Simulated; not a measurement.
# C₂H₆ClFHfIN: a spread of methods and bases, part 2 of 2

Gaussian basis; the settings change from run to run. Earlier steps stand in the parts before.

## Step 6: wPBEh/def2-SVP

Options: a grid of angular degree 23, the search for lower states set to off.

File in.yaml:

```yaml
crystal:
  periodic: [false, false, false]
  atoms:
    - {symbol: C, position_ang: [-0.076211, -0.043698, 1.437820]}
    - {symbol: N, position_ang: [0.041272, -0.220494, 0.005002]}
    - {symbol: C, position_ang: [0.549153, -1.515219, -0.381201]}
    - {symbol: Hf, position_ang: [-0.487471, 1.330128, -1.115376]}
    - {symbol: F, position_ang: [-0.355325, 0.741806, -2.910433]}
    - {symbol: Cl, position_ang: [-2.680893, 1.935024, -0.512555]}
    - {symbol: I, position_ang: [1.278736, 3.337659, -0.557371]}
    - {symbol: H, position_ang: [-0.766178, -0.776532, 1.873937]}
    - {symbol: H, position_ang: [0.899096, -0.142059, 1.930122]}
    - {symbol: H, position_ang: [-0.463280, 0.952865, 1.683375]}
    - {symbol: H, position_ang: [1.552157, -1.683158, 0.031235]}
    - {symbol: H, position_ang: [-0.102672, -2.319229, -0.016430]}
    - {symbol: H, position_ang: [0.611627, -1.597083, -1.468114]}
basis:
  gaussian: {orbitals: def2-SVP, final_grid: {core_spheres: 8, valence_spheres: 7, degree: 23}}
hamiltonian: {xc: {name: wPBEh}}
scf: {lower_state_search: off}
output: {forces: true}
```

On the command line:

```console
$ dft run in.yaml --threads 2 --pin off --events-out ev --progress --plain --max-ram 22528MiB --backend cpu
```

What it wrote, cut to the lines that bear on the results:

```text
Functional definition: wPBEh
  name "wPBEh"
  cite "Heyd, Scuseria & Ernzerhof, J. Chem. Phys. 118, 8207 (2003) doi:10.1063/1.1564060"
  cite "Krukau, Vydrov, Izmaylov & Scuseria, J. Chem. Phys. 125, 224106 (2006) doi:10.1063/1.2404663"
  cite "Heyd & Scuseria, J. Chem. Phys. 120, 7274 (2004) doi:10.1063/1.1668634"
  cite "Ernzerhof & Perdew, J. Chem. Phys. 109, 3313 (1998) doi:10.1063/1.476928"
  cite "Perdew, Burke & Ernzerhof, Phys. Rev. Lett. 77, 3865 (1996) doi:10.1103/PhysRevLett.77.3865"
  parent pbe
[...]
1687 factors; integrals over basis functions are off by at most 1.5e-3 eV
125 factors; integrals over basis functions are off by at most 4.7e-7 eV
[...]
mean field -28297.67019612 eV, -1039.9201988578 hartree, gradient 9.9e-6 eV, S^2 0.000000; 0 other end points of the search recorded, 0 dependent functions left out
[...]
Atom 5 at    -2.680893     1.935024    -0.512555 Å, force    -0.186588     0.046493     0.063074 eV/Å
Atom 6 at     1.278736     3.337659    -0.557371 Å, force     0.073718     0.081544     0.021520 eV/Å
Atom 7 at    -0.766178    -0.776532     1.873937 Å, force    -0.176163    -0.178294     0.143220 eV/Å
Atom 8 at     0.899096    -0.142059     1.930122 Å, force     0.237630    -0.022411     0.154447 eV/Å
Atom 9 at    -0.463280     0.952865     1.683375 Å, force    -0.092188     0.244924     0.080318 eV/Å
Atom 10 at     1.552157    -1.683158     0.031235 Å, force     0.253964    -0.063501     0.092941 eV/Å
Atom 11 at    -0.102672    -2.319229    -0.016430 Å, force    -0.155761    -0.218954     0.078905 eV/Å
Atom 12 at     0.611627    -1.597083    -1.468114 Å, force     0.021751    -0.038699    -0.293522 eV/Å
Dipole moment:     0.159069    -0.634102     0.350770 e Å
Checks for a lower state left out: stability, starts, cluster_reference, orbital_swaps, neighbouring_geometries, increment
```

It took 5.5 s on 2 threads of AMD EPYC 7R13, shared host.

Largest force 0.297 eV/Å, dipole 3.56 D.

## Step 7: wB97M-V/def2-mTZVP

Edit in.yaml of step 6 so:

```diff
@@ -17,5 +17,3 @@
 basis:
-  gaussian: {orbitals: def2-SVP, final_grid: {core_spheres: 8, valence_spheres: 7, degree: 23}}
-hamiltonian: {xc: {name: wPBEh}}
-scf: {lower_state_search: off}
-output: {forces: true}
+  gaussian: {orbitals: def2-mTZVP}
+hamiltonian: {xc: {name: wB97M-V}}
```

The command is unchanged.

What it wrote, cut to the lines that bear on the results:

```text
Functional definition: wB97M-V
  name "wB97M-V"
  cite "Mardirossian & Head-Gordon, J. Chem. Phys. 144, 214110 (2016) doi:10.1063/1.4952647"
  cite "Becke, J. Chem. Phys. 107, 8554 (1997) doi:10.1063/1.475007"
  cite "Vydrov & Van Voorhis, J. Chem. Phys. 133, 244103 (2010) doi:10.1063/1.3521275"
  # Of w^i u^j: cxij and so on, Table III.
[...]
  gx(w, u) = 1 - cx + cx01*u + cx10*w
  gss(w, u) = css00 + css04*u^4 + css10*w + css20*w^2 + css43*w^4*u^3
  gos(w, u) = cos00 + cos10*w + (cos20 + cos21*u)*w^2 + (cos60 + cos61*u)*w^6
[...]
      + integral(e_c_pw_mod_opposite_spin*gos(b97_w_opposite, b97_u_opposite)) + vv10(b, c)
1818 factors; their error is unknown
479 factors; integrals over basis functions are off by at most 5.5e-6 eV
[...]
mean field -28310.60548848 eV, -1040.3955620840 hartree, gradient 1.8e-5 eV, S^2 0.000000; 0 other end points of the search recorded, 0 dependent functions left out
reference -28310.60554722 eV, -1040.3955642426 hartree; 44, 44 occupied and 144, 144 virtual orbitals, 1818 factors
Total energy: -28310.60554722 eV, -1040.3955642426 hartree
```

Run time: 20 s. Hardware: 2 threads of AMD EPYC 7R13, shared host; peak memory 0.88 GiB.

## Step 8: RPA/ANO-RCC-VTZP

Options: correlated electrons set to outside_noble_gas.

Edit in.yaml of step 7 so:

```diff
@@ -17,3 +17,4 @@
 basis:
-  gaussian: {orbitals: def2-mTZVP}
-hamiltonian: {xc: {name: wB97M-V}}
+  gaussian: {orbitals: ANO-RCC-VTZP}
+hamiltonian: {xc: {name: HF}}
+correlation: {method: rpa, electrons: outside_noble_gas}
```

On the command line:

```console
$ dft run in.yaml --threads 2 --pin off --events-out ev --progress --plain --max-ram 22528MiB --backend cuda --devices 0, --max-vram 18GiB
```

What it wrote:

```text
Functional definition: HF
  name "HF"
  cite "Fock, Z. Phys. 61, 126 (1930) doi:10.1007/BF01340294"
  parent pbe
  exchange = exact_x
  correlation = 0
2956 factors; integrals over basis functions are off by at most 1.1e-3 eV
mean field evaluation 1: about -622648.3849 eV, gradient 5.3e1 eV
mean field evaluation 2: about -622648.5318 eV, gradient 5.3e1 eV
mean field evaluation 4: about -622654.6415 eV, gradient 1.2e1 eV
mean field evaluation 8: about -622654.7599 eV, gradient 9.3e-1 eV
mean field evaluation 16: about -622654.7618 eV, gradient 2.1e-6 eV
mean field -622654.76179529 eV, -22882.1404454210 hartree, gradient 2.1e-6 eV, S^2 0.000000; 0 other end points of the search recorded, 0 dependent functions left out
66 core orbitals not correlated, not the lowest: weight in the atoms' cores, before any rotation towards them, 0.861 or more for the frozen orbitals, at most 0.139 for the correlated occupied ones
reference -622654.76179529 eV, -22882.1404454210 hartree; 22, 22 occupied and 322, 322 virtual orbitals, 2956 factors
Total energy: -622694.81460866 eV, -22883.6123591636 hartree
Relativity: scalar
```

Wall time 27 s (1 × H100 (card shared with other runs) with 2 threads of AMD EPYC 7R13, shared host); peak host memory 3.1 GiB.

## Step 9: revPBE0/def2-TZVPP

This run has atoms shaken by 0.08 Å, D3(BJ) with three-body dispersion, high accuracy.

File in.yaml:

```yaml
crystal:
  periodic: [false, false, false]
  atoms:
    - {symbol: C, position_ang: [-0.117655, -0.050331, 1.398216]}
    - {symbol: N, position_ang: [0.049196, -0.277320, -0.012817]}
    - {symbol: C, position_ang: [0.464214, -1.554112, -0.389274]}
    - {symbol: Hf, position_ang: [-0.541837, 1.133855, -1.078718]}
    - {symbol: F, position_ang: [-0.206361, 0.852023, -2.936030]}
    - {symbol: Cl, position_ang: [-2.629363, 1.915088, -0.520273]}
    - {symbol: I, position_ang: [1.325362, 3.267841, -0.618660]}
    - {symbol: H, position_ang: [-0.714375, -0.739902, 1.940489]}
    - {symbol: H, position_ang: [0.952965, -0.106046, 1.978192]}
    - {symbol: H, position_ang: [-0.531039, 0.903102, 1.668866]}
    - {symbol: H, position_ang: [1.837978, -1.749064, -0.012950]}
    - {symbol: H, position_ang: [-0.187924, -2.373833, 0.038319]}
    - {symbol: H, position_ang: [0.664916, -1.551281, -1.590607]}
basis:
  gaussian: {orbitals: def2-TZVPP}
hamiltonian: {xc: {name: revPBE0}, dispersion: d3bjatm}
accuracy: high
```

Same command.

What it wrote, cut to the lines that bear on the results:

```text
Functional definition: revPBE0
  name "revPBE0"
  cite "Zhang & Yang, Phys. Rev. Lett. 80, 890 (1998) doi:10.1103/PhysRevLett.80.890"
  cite "Adamo & Barone, J. Chem. Phys. 110, 6158 (1999) doi:10.1063/1.478522"
  cite "Perdew, Burke & Ernzerhof, Phys. Rev. Lett. 77, 3865 (1996) doi:10.1103/PhysRevLett.77.3865"
[...]
6299 factors; integrals over basis functions are off by at most 1.0e-5 eV
[...]
mean field -28314.51606058 eV, -1040.5392729580 hartree, gradient 5.8e-8 eV, S^2 0.000000; 0 other end points of the search recorded, 0 dependent functions left out
reference -28314.51606505 eV, -1040.5392731223 hartree; 44, 44 occupied and 312, 312 virtual orbitals, 6299 factors
Total energy: -28315.29471916 eV, -1040.5678881329 hartree
```

Wall time 10 s (1 × H100 (card shared with other runs) with 2 threads of AMD EPYC 7R13, shared host); peak host memory 1.6 GiB.

## Step 10: r2SCAN/def2-TZVP

Options: the search for lower states set to off.

File in.yaml:

```yaml
crystal:
  periodic: [false, false, false]
  atoms:
    - {symbol: C, position_ang: [-0.076211, -0.043698, 1.437820]}
    - {symbol: N, position_ang: [0.041272, -0.220494, 0.005002]}
    - {symbol: C, position_ang: [0.549153, -1.515219, -0.381201]}
    - {symbol: Hf, position_ang: [-0.487471, 1.330128, -1.115376]}
    - {symbol: F, position_ang: [-0.355325, 0.741806, -2.910433]}
    - {symbol: Cl, position_ang: [-2.680893, 1.935024, -0.512555]}
    - {symbol: I, position_ang: [1.278736, 3.337659, -0.557371]}
    - {symbol: H, position_ang: [-0.766178, -0.776532, 1.873937]}
    - {symbol: H, position_ang: [0.899096, -0.142059, 1.930122]}
    - {symbol: H, position_ang: [-0.463280, 0.952865, 1.683375]}
    - {symbol: H, position_ang: [1.552157, -1.683158, 0.031235]}
    - {symbol: H, position_ang: [-0.102672, -2.319229, -0.016430]}
    - {symbol: H, position_ang: [0.611627, -1.597083, -1.468114]}
basis:
  gaussian: {orbitals: def2-TZVP}
hamiltonian: {xc: {name: r2SCAN}}
scf: {lower_state_search: off}
output: {forces: true}
```

Same command.

What it wrote, cut to the lines that bear on the results:

```text
Functional definition: r2SCAN
  name "r2SCAN"
  cite "Furness, Kaplan, Ning, Perdew & Sun, J. Phys. Chem. Lett. 11, 8208 (2020) doi:10.1021/acs.jpclett.0c02405"
  cite "Furness, Kaplan, Ning, Perdew & Sun, J. Phys. Chem. Lett. 11, 9248 (2020) doi:10.1021/acs.jpclett.0c03077"
  parent r2scan
[...]
1903 factors; their error is unknown
[...]
mean field -28319.68695912 eV, -1040.7292999745 hartree, gradient 8.3e-6 eV, S^2 0.000000; 0 other end points of the search recorded, 0 dependent functions left out
[...]
reference -28319.68697363 eV, -1040.7293005077 hartree; 44, 44 occupied and 243, 243 virtual orbitals, 1903 factors
Total energy: -28319.68697363 eV, -1040.7293005077 hartree
Atom 0 at    -0.076211    -0.043698     1.437820 Å, force    -0.018435     0.031880     0.206416 eV/Å
Atom 1 at     0.041272    -0.220494     0.005002 Å, force    -0.006960    -0.014994    -0.064457 eV/Å
[...]
Atom 5 at    -2.680893     1.935024    -0.512555 Å, force    -0.120978     0.022847     0.023684 eV/Å
Atom 6 at     1.278736     3.337659    -0.557371 Å, force     0.061084     0.069301     0.006396 eV/Å
Atom 7 at    -0.766178    -0.776532     1.873937 Å, force    -0.014642    -0.023527     0.008485 eV/Å
Atom 8 at     0.899096    -0.142059     1.930122 Å, force     0.024600    -0.007944     0.008770 eV/Å
Atom 9 at    -0.463280     0.952865     1.683375 Å, force    -0.005054     0.012078    -0.008240 eV/Å
Atom 10 at     1.552157    -1.683158     0.031235 Å, force     0.020396    -0.004371     0.015048 eV/Å
Atom 11 at    -0.102672    -2.319229    -0.016430 Å, force    -0.013816    -0.017855     0.013935 eV/Å
Atom 12 at     0.611627    -1.597083    -1.468114 Å, force    -0.002396     0.008393    -0.011129 eV/Å
Dipole moment:     0.170789    -0.594321     0.321094 e Å
Checks for a lower state left out: stability, starts, cluster_reference, orbital_swaps, neighbouring_geometries, increment
```

Wall time 2.7 s (1 × H100 (card shared with other runs) with 2 threads of AMD EPYC 7R13, shared host); peak host memory 0.89 GiB.

Largest force 0.212 eV/Å, dipole 3.35 D.

## Step 11: All runs side by side

```csv
level,charge,multiplicity,geometry,functions,energy (eV),time
B3LYP/def2-mTZVP,1,2,relaxed,188,-28311.540,74 s
wB97M-V/def2-SVP,-1,2,relaxed,162,-28301.437,84 s
LC-wPBE/def2-TZVPD,1,2,relaxed,353,-28305.060,5.5 s
wPBEh/ANO-RCC-VTZP,0,1,relaxed,410,-622900.443,12 s
wPBEh/def2-SVP,0,1,relaxed,162,-28297.670,5.5 s
wB97M-V/def2-mTZVP,0,1,relaxed,188,-28310.606,20 s
RPA/ANO-RCC-VTZP,0,1,relaxed,410,-622694.815,27 s
revPBE0/def2-TZVPP,0,1,shaken,356,-28315.295,10 s
r2SCAN/def2-TZVP,0,1,relaxed,287,-28319.687,2.7 s
```

## Step 12: Summary of results

What follows sums up all 2 parts.

| quantity | value |
| --- | --- |
| runs | 9 |
| quickest | r2SCAN/def2-TZVP, 2.7 s |
| slowest | wB97M-V/def2-SVP, 84 s |
| spread of total energies, same state and geometry | 594602.8 eV |
| dipole, same state and geometry | 3.35 to 3.56 D |

In words: wB97M-V/def2-SVP took 32 times as long as r2SCAN/def2-TZVP. The jobs differ in tasks and options as well as level. The totals spread over 594603 eV; they can't be compared across methods or bases. Some of these runs are scalar-relativistic and others not, which shifts the totals of all-electron atoms past neon by eV; core potentials, where a basis has them, take the core out of the total altogether. At the PBE0-D4/def2-TZVP geometry and in the same state, runs without warnings or point charges leave forces up to 0.30 eV/Å (wPBEh/def2-SVP).
